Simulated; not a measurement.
# PaO3 (I4/mmm): how the settings move a single-point run

Question: which choices in the input matter for PaO3 (I4/mmm)?

Program: an electronic-structure code. Level of theory: reference: DFT LDA, scalar-relativistic, plane waves, PAW. These are calculated values, not measurements.

2 further runs of the same task are left out: 2 set aside as unsound or not needed.

## (1) The starting structure

The structure is tetragonal, space group I4/mmm (No. 139). The conventional cell has a = 3.641 Å, b = 3.641 Å, c = 5.907 Å, α = 90.00°, β = 90.00°, γ = 90.00°. O (site symmetry -4m2) is surrounded by 8 O at 2.34 to 2.57 Å and 4 Pa at 2.34 Å. O (site symmetry 4/mmm) is surrounded by 8 O at 2.34 Å and 4 Pa at 2.57 Å. Pa (site symmetry 4/mmm) is surrounded by 12 O at 2.34 to 2.57 Å.

Structure file:

```xyz
4
Lattice="-1.8206 1.8206 2.9536 1.8206 -1.8206 2.9536 1.8206 1.8206 -2.9536" Properties=species:S:1:pos:R:3 pbc="T T T"
O     0.0000    1.8206    1.4768
O     1.8206    0.0000    1.4768
O     0.0000    0.0000    2.9536
Pa    0.0000    0.0000    0.0000
```

## (2) Reference

File input.yaml:

```yaml
crystal:
  lattice:
    - [-1.8205697338, 1.8205697338, 2.9536362831]
    - [1.8205697338, -1.8205697338, 2.9536362831]
    - [1.8205697338, 1.8205697338, -2.9536362831]
  atoms:
    - { symbol: O, position: [0.75, 0.25, 0.5] }
    - { symbol: O, position: [0.25, 0.75, 0.5] }
    - { symbol: O, position: [0.5, 0.5, 0.0] }
    - { symbol: Pa, position: [0.0, 0.0, 0.0] }
basis:
  ecutwfc: 420
  ecutrho_ratio: 4
kpoints:
  mp_grid: { grid: [12, 12, 12] }
  band_path:
    path:
      - [[0.0, 0.0, 0.0], [0.0, 0.0, 0.5], [0.25, 0.25, 0.25], [0.0, 0.5, 0.0], [0.0, 0.0, 0.0], [0.5, 0.5, -0.5], [0.34498185, 0.65501815, -0.34498185]]
      - [[-0.34498185, 0.34498185, 0.34498185], [0.0, 0.0, 0.0]]
      - [[0.0, 0.0, 0.5], [-0.1899637, 0.1899637, 0.5]]
      - [[0.5, 0.5, -0.1899637], [0.5, 0.5, -0.5]]
    npoints: 14
hamiltonian:
  xc: lda
scf:
  occupations: { method: gaussian, width: 0.05 }
  n_extra_bands: 19
output:
  forces: true
  stress: true
  eigenvalues: true
  populations: true
  hubbard: { sites: [{ species: Pa, l: f }] }
  dos: { projected: true, de: 0.02, nscf_kmesh: { grid: [18, 18, 18] } }
  bader: false
  write_density: true
  write_potential: true
  elf: true
  volumetric_format: npy
```

Started as:

```console
dft run input.yaml --threads 4 --pin off --max-ram 4096MiB --backend cpu --events-out ev --progress --plain --runs-dir out
```

From the output:

```text
[...]
Basis set: ecut = 420 eV, 765 PW (Γ)
[...]
k-points: 163 of 1728
[...]
SCF iter   1: F=—  HF=-14947.990622 eV  |F-HF|=—  |Δ(HF+E_count)|=         —  Δρ=5.21e-2  dr2=1.28e0  ethr=1.77e-3  ⟨swp⟩=6.0  Hψ=27864  notcnv=0  defer=209
preconditioner: auto → Kerker (q_TF=auto, 2.624 Å⁻¹)  [metal: Δε(μ)=0.008 eV  Ē_g=19.092 eV  σ=0.050 eV  W_gap=0.10  n_scr=14 (ndim 8)  ℏωp=32.0 eV  f_vac=0.000  D(μ)=3.64/eV (n_scr^D=58)]
SCF iter   2: F=—  HF=-14947.877787 eV  |F-HF|=—  |Δ(HF+E_count)|=   1.13e-1  Δρ=2.72e-2  dr2=3.99e-1  ethr=1.77e-3  ⟨swp⟩=1.7  Hψ=7274  notcnv=0  defer=861
[...]
SCF iter   6: F=—  HF=-14947.821815 eV  |F-HF|=—  |Δ(HF+E_count)|=   2.93e-6  Δρ=3.68e-5  dr2=5.14e-7  ethr=2.53e-8  ⟨swp⟩=1.8  Hψ=5208  notcnv=0  defer=1943
SCF iter   7: F=-14947.821815 eV  HF=-14947.821815 eV  |F-HF|=1.65e-8  |Δ(HF+E_count)|=   9.65e-8  Δρ=7.55e-6  dr2=2.46e-8  ethr=3.23e-10  ⟨swp⟩=13.7  Hψ=39335  notcnv=0
[...]
SCF converged after 7 iterations
Free energy (F): -14947.821815 eV
[...]
E sigma→0 (E₀):  -14947.819873 eV
[...]
Fermi energy:    16.063185 eV
[...]
  P = ⅓ Tr σ = -0.0028 GPa (-0.028 kbar)
[...]
```

Run time: 19 s. Hardware: 4 threads of an x86-64 CPU, shared host; peak memory 0.64 GiB.

## (3) Changed: dispersion d4

File input.yaml:

```yaml
crystal:
  lattice:
    - [-1.8205697338, 1.8205697338, 2.9536362831]
    - [1.8205697338, -1.8205697338, 2.9536362831]
    - [1.8205697338, 1.8205697338, -2.9536362831]
  atoms:
    - { symbol: O, position: [0.75, 0.25, 0.5] }
    - { symbol: O, position: [0.25, 0.75, 0.5] }
    - { symbol: O, position: [0.5, 0.5, 0.0] }
    - { symbol: Pa, position: [0.0, 0.0, 0.0] }
basis:
  ecutwfc: 420
  ecutrho_ratio: 4
kpoints:
  mp_grid: { grid: [12, 12, 12] }
hamiltonian:
  xc: lda
  dispersion: d4
scf:
  occupations: { method: gaussian, width: 0.05 }
output:
  forces: true
  stress: true
```

Started as:

```console
dft run input.yaml --threads 4 --pin off --max-ram 4096MiB --backend cpu --events-out ev --progress --plain --runs-dir out
```

Standard output, shortened:

```text
Warning: the engine holds no damping parameters fitted to this dispersion correction and functional, so the run takes those fitted to pbe (hamiltonian.dispersion, under Limitations)
Warning: RAYON_NUM_THREADS=4 ignored (pool sized by the plan → 4); use --threads N
band count auto-derived: 25 (N_el = 31.0; filled up to band 16; 20 by the electrons, moments and atoms)
[...]
Pseudopotentials: kind: paw
Pseudopotential: O, paw, valence charge 6, recommended cutoff 420 eV (normal), O.paw
Pseudopotential: Pa, paw, valence charge 13, recommended cutoff 420 eV (normal), Pa.paw
Functional definition: SPW92
[...]
Crystal: 4 atoms, lattice volume = 39.159 Å³
Basis set: ecut = 420 eV, 765 PW (Γ)
Bands: 25, of which v1, the nominal top of the filled ones, is band 16 counted from 1 (15 counted from 0)
Symmetry: 16 space group operations
Space group: I4/mmm (ITA 139), of the structure as read, at distance tolerance 3.4e-5 Å
k-points: 163 of 1728
[...]
SCF iter   1: F=—  HF=-14949.291202 eV  |F-HF|=—  |Δ(HF+E_count)|=         —  Δρ=5.21e-2  dr2=1.28e0  ethr=1.77e-3  ⟨swp⟩=6.0  Hψ=19890  notcnv=0
[...]
SCF iter   7: F=-14949.122353 eV  HF=-14949.122353 eV  |F-HF|=1.19e-8  |Δ(HF+E_count)|=   3.35e-8  Δρ=7.51e-6  dr2=1.58e-8  ethr=3.23e-10  ⟨swp⟩=4.2  Hψ=12344  notcnv=0
[...]
SCF converged after 7 iterations
Free energy (F): -14949.122353 eV
[...]
E sigma→0 (E₀):  -14949.120411 eV
Entropy (-TS):   -0.003884 eV (-0.971 meV/atom)
Fermi energy:    16.063211 eV
[...]
--- Forces (eV/Å), atoms counted from 1 ---
  atom   1  O      0.00000000     0.00000000     0.00000000
  atom   2  O      0.00000000     0.00000000     0.00000000
  atom   3  O      0.00000000     0.00000000     0.00000000
  atom   4  Pa     0.00000000     0.00000000     0.00000000
[...]
--- Stress (GPa, compression-positive) ---
       -5.218743       0.000000      -0.000000
        0.000000      -5.218743      -0.000000
       -0.000000      -0.000000      -5.293607
  P = ⅓ Tr σ = -5.2437 GPa (-52.437 kbar)
```

Wall time 2.8 s (4 threads of an x86-64 CPU, shared host); peak memory 0.47 GiB.

The energy moves by -325.1 meV/atom, nearly all of it the dispersion term itself (-325.1 meV/atom); that offset belongs to the model and is no gain or loss of stability; the pressure goes from 0.0 to -5.2 GPa. The damping parameters are borrowed, as the log notes.

## (4) Changing settings: hubbard.sites [{species: Pa, l: f, u_eff: 4.0}], hubbard.double_counting fll

File input.yaml:

```yaml
crystal:
  lattice:
    - [-1.8205697338, 1.8205697338, 2.9536362831]
    - [1.8205697338, -1.8205697338, 2.9536362831]
    - [1.8205697338, 1.8205697338, -2.9536362831]
  atoms:
    - { symbol: O, position: [0.75, 0.25, 0.5] }
    - { symbol: O, position: [0.25, 0.75, 0.5] }
    - { symbol: O, position: [0.5, 0.5, 0.0] }
    - { symbol: Pa, position: [0.0, 0.0, 0.0] }
basis:
  ecutwfc: 420
  ecutrho_ratio: 4
kpoints:
  mp_grid: { grid: [12, 12, 12] }
hamiltonian:
  xc: lda
  hubbard: { sites: [{ species: Pa, l: f, u_eff: 4.0 }], double_counting: fll }
scf:
  occupations: { method: gaussian, width: 0.05 }
output:
  forces: true
  stress: true
```

Started as:

```console
dft run input.yaml --threads 4 --pin off --max-ram 4096MiB --backend cpu --events-out ev --progress --plain --runs-dir out
```

Standard output, shortened:

```text
Warning: RAYON_NUM_THREADS=4 ignored (pool sized by the plan → 4); use --threads N
O: projections on atomic orbitals take those of the free atom [He] 2s2 2p4, of charge +0.00 (hamiltonian.pseudopotentials.projection_atoms); the dataset's partial waves leave at most 1.9e-8 of an orbital's norm unspanned inside its sphere
Pa: projections on atomic orbitals take those of the free atom [Xe 4f14 5d10] 5f2 6s2 6p6 6d1 7s2, of charge +0.00 (hamiltonian.pseudopotentials.projection_atoms); the dataset's partial waves leave at most 6.5e-5 of an orbital's norm unspanned inside its sphere
band count auto-derived: 25, from the close of a first SCF at 20 (N_el = 31.0; filled up to band 16; 20 by the electrons, moments and atoms)
[...]
[... 2 set-up lines as earlier in the session ...]
[...]
SCF iter   2: F=-14945.244026 eV  HF=-14945.244026 eV  |F-HF|=1.36e-8  |Δ(HF+E_count)|=   5.83e-8  Δρ=7.05e-6  dr2=2.45e-8  ethr=1.89e-10  ⟨swp⟩=6.8  Hψ=15829  notcnv=0
[...]
SCF converged after 11 iterations (9 of them on 20 bands)
Free energy (F): -14945.244026 eV
[...]
E sigma→0 (E₀):  -14945.241971 eV
Entropy (-TS):   -0.004110 eV (-1.028 meV/atom)
Fermi energy:    16.401550 eV
[...]
--- Forces (eV/Å), atoms counted from 1 ---
  atom   1  O      0.00000000     0.00000000     0.00000000
  atom   2  O      0.00000000     0.00000000     0.00000000
  atom   3  O      0.00000000     0.00000000     0.00000000
  atom   4  Pa     0.00000000     0.00000000     0.00000000
[...]
--- Stress (GPa, compression-positive) ---
        3.269207       0.000000       0.000000
        0.000000       3.269207       0.000000
       -0.000000      -0.000000       6.272972
  P = ⅓ Tr σ = 4.2705 GPa (42.705 kbar)
--- Band table (eV; the first three rows and the last of 163) ---
[...]
Occupation matrices written to <dir>
```

Wall time 17 s (4 threads of an x86-64 CPU, shared host); peak memory 0.58 GiB.

Changing the Hubbard U moves the energy by +644.4 meV/atom, and the pressure goes from 0.0 to 4.3 GPa. The U term adds an energy of its own, so the shift says nothing about which run is better.

## (5) Variant: starting moments, mp_grid.grid [10, 10, 10], spin_polarized true

File input.yaml:

```yaml
crystal:
  lattice:
    - [-1.8205697338, 1.8205697338, 2.9536362831]
    - [1.8205697338, -1.8205697338, 2.9536362831]
    - [1.8205697338, 1.8205697338, -2.9536362831]
  atoms:
    - { symbol: O, position: [0.75, 0.25, 0.5], spin: -2.0 }
    - { symbol: O, position: [0.25, 0.75, 0.5], spin: 1.0 }
    - { symbol: O, position: [0.5, 0.5, 0.0], spin: 0.5 }
    - { symbol: Pa, position: [0.0, 0.0, 0.0], spin: 1.0 }
basis:
  ecutwfc: 420
  ecutrho_ratio: 4
kpoints:
  mp_grid: { grid: [10, 10, 10] }
hamiltonian:
  xc: lda
scf:
  occupations: { method: gaussian, width: 0.05 }
output:
  forces: true
  stress: true
magnetization:
  spin_polarized: true
```

Started as:

```console
dft run input.yaml --threads 4 --pin off --max-ram 4096MiB --backend cpu --events-out ev --progress --plain --runs-dir out
```

Standard output, shortened:

```text
Warning: where an SCF of this run starts from atoms to list the orders of its open shells, Pa (site 3, from 0) starts with 1.24 μB on its 5f shell, in the place of the 1.00 μB that the deck gives it: an open f shell starts with all that it can hold by Hund's first rule. To start from [...]
Warning: RAYON_NUM_THREADS=4 ignored (pool sized by the plan → 4); use --threads N
band count auto-derived: 25 (N_el = 31.0; filled up to band 16; 22 by the electrons, moments and atoms)
[...]
[... 4 set-up lines as earlier in the session ...]
[...]
Crystal: 4 atoms, lattice volume = 39.159 Å³
Basis set: ecut = 420 eV, 765 PW (Γ)
Bands: 25, of which v1, the nominal top of the filled ones, is band 16 counted from 1 (15 counted from 0)
Symmetry: 8 space group operations
Space group: I-4m2 (ITA 119), of the structure as read, at distance tolerance 3.4e-5 Å
[...]
SCF converged after 11 iterations
Magnetization: 0.9561 μB (15.9781 up, 15.0219 down)
Absolute magnetization: 1.0301 μB (∫|ρ↑−ρ↓|, with the PAW one-centre terms)
Spin contamination: 0.0077 ħ² per cell (⟨S²⟩ above its minimum at these occupations)
Per-site moments (μB) at R_I (Å): [(0.18333399320445976, 0.9669994224206959), (0.18334272595758438, 0.9669994224206959), (0.5892732673903954, 0.9669994224206959), (-0.008663018658686879, 0.9669994224206959)]
Free energy (F): -14947.881995 eV
[...]
E sigma→0 (E₀):  -14947.880968 eV
Entropy (-TS):   -0.002054 eV (-0.514 meV/atom)
Fermi energy:    16.174360 eV
[...]
--- Forces (eV/Å), atoms counted from 1 ---
  atom   1  O     -0.00000000     0.00000000     0.00000000
  atom   2  O      0.00000000     0.00000000     0.00000000
  atom   3  O     -0.00000000     0.00000000     0.00000000
  atom   4  Pa     0.00000000     0.00000000     0.00000000
[...]
--- Stress (GPa, compression-positive) ---
        0.913310       0.000000      -0.000000
        0.000000       0.913310       0.000000
       -0.000000       0.000000       4.123637
  P = ⅓ Tr σ = 1.9834 GPa (19.834 kbar)
```

It took 35 s on 4 threads of an x86-64 CPU, shared host; peak memory 0.54 GiB.

Changing the spin polarisation and k-point mesh moves the energy by -15.0 meV/atom, and the pressure goes from 0.0 to 2.0 GPa and the absolute moment goes from 0.00 to 1.03 μB.

## (6) Comparison

| run | ending | energy change | pressure (GPa) | gap (eV) | abs. moment (μB) | force (eV/Å) | cycles | time |
| --- | --- | --- | --- | --- | --- | --- | --- | --- |
| reference | converged | 0 | 0.0 | 0.00 | 0.00 | 0.00 | 7 | 19 s |
| 1: dispersion d4 | converged | -325.1 meV/atom (offset of the dispersion model) | -5.2 | 0.00 | 0.00 | 0.00 | 7 | 2.8 s |
| 2: hubbard.sites [{species: Pa, l: f, u_eff: 4.0}], hubbard.double_counting fll | converged | +644.4 meV/atom (U changed: no physical gain or loss) | 4.3 | 0.00 | 0.00 | 0.00 | 11 | 17 s |
| 3: starting moments, mp_grid.grid [10, 10, 10], spin_polarized true | converged | -15.0 meV/atom | 2.0 | 0.00 | 1.03 | 0.00 | 11 | 35 s |

Times don't compare one to one where runs were asked for different outputs or read a saved state (see the inputs); cycles may leave out searches for a lower state.

Residual by cycle in the longest SCF loop of each run; runs are numbered as in the table. The quantity is the density residual dr2, in eV.

| cycle | reference | run 1 | run 2 | run 3 |
| --- | --- | --- | --- | --- |
| 1 | 1.28 | 1.28 | 2.61 | 1.15 |
| 2 | 0.399 | 0.346 | 0.288 | 0.47 |
| 3 | 0.0128 | 0.0194 | 0.0854 | 0.0438 |
| 4 | 1.1e-4 | 1.1e-4 | 0.0117 | 0.0288 |
| 5 | 7.8e-6 | 5.6e-6 | 0.00324 | 0.0061 |
| 6 | 5.1e-7 | 2.0e-7 | 4.6e-4 | 8.1e-4 |
| 7 | 2.5e-8 | 1.6e-8 | 2.4e-5 | 1.7e-4 |
| 8 | - | - | 1.1e-6 | 1.3e-5 |
| 9 | - | - | 5.7e-8 | 1.5e-6 |
| 10 | - | - | - | 5.1e-8 |
| 11 | - | - | - | 3.3e-8 |

«starting moments, mp_grid.grid [10, 10, 10], spin_polarized true» moves the energy by -15.0 meV/atom. A changed U is a change of model: its shifts are not errors of convergence. Of the variants the dearest is «starting moments, mp_grid.grid [10, 10, 10], spin_polarized true» (35 s), the cheapest «dispersion d4» (2.8 s), on a shared host.
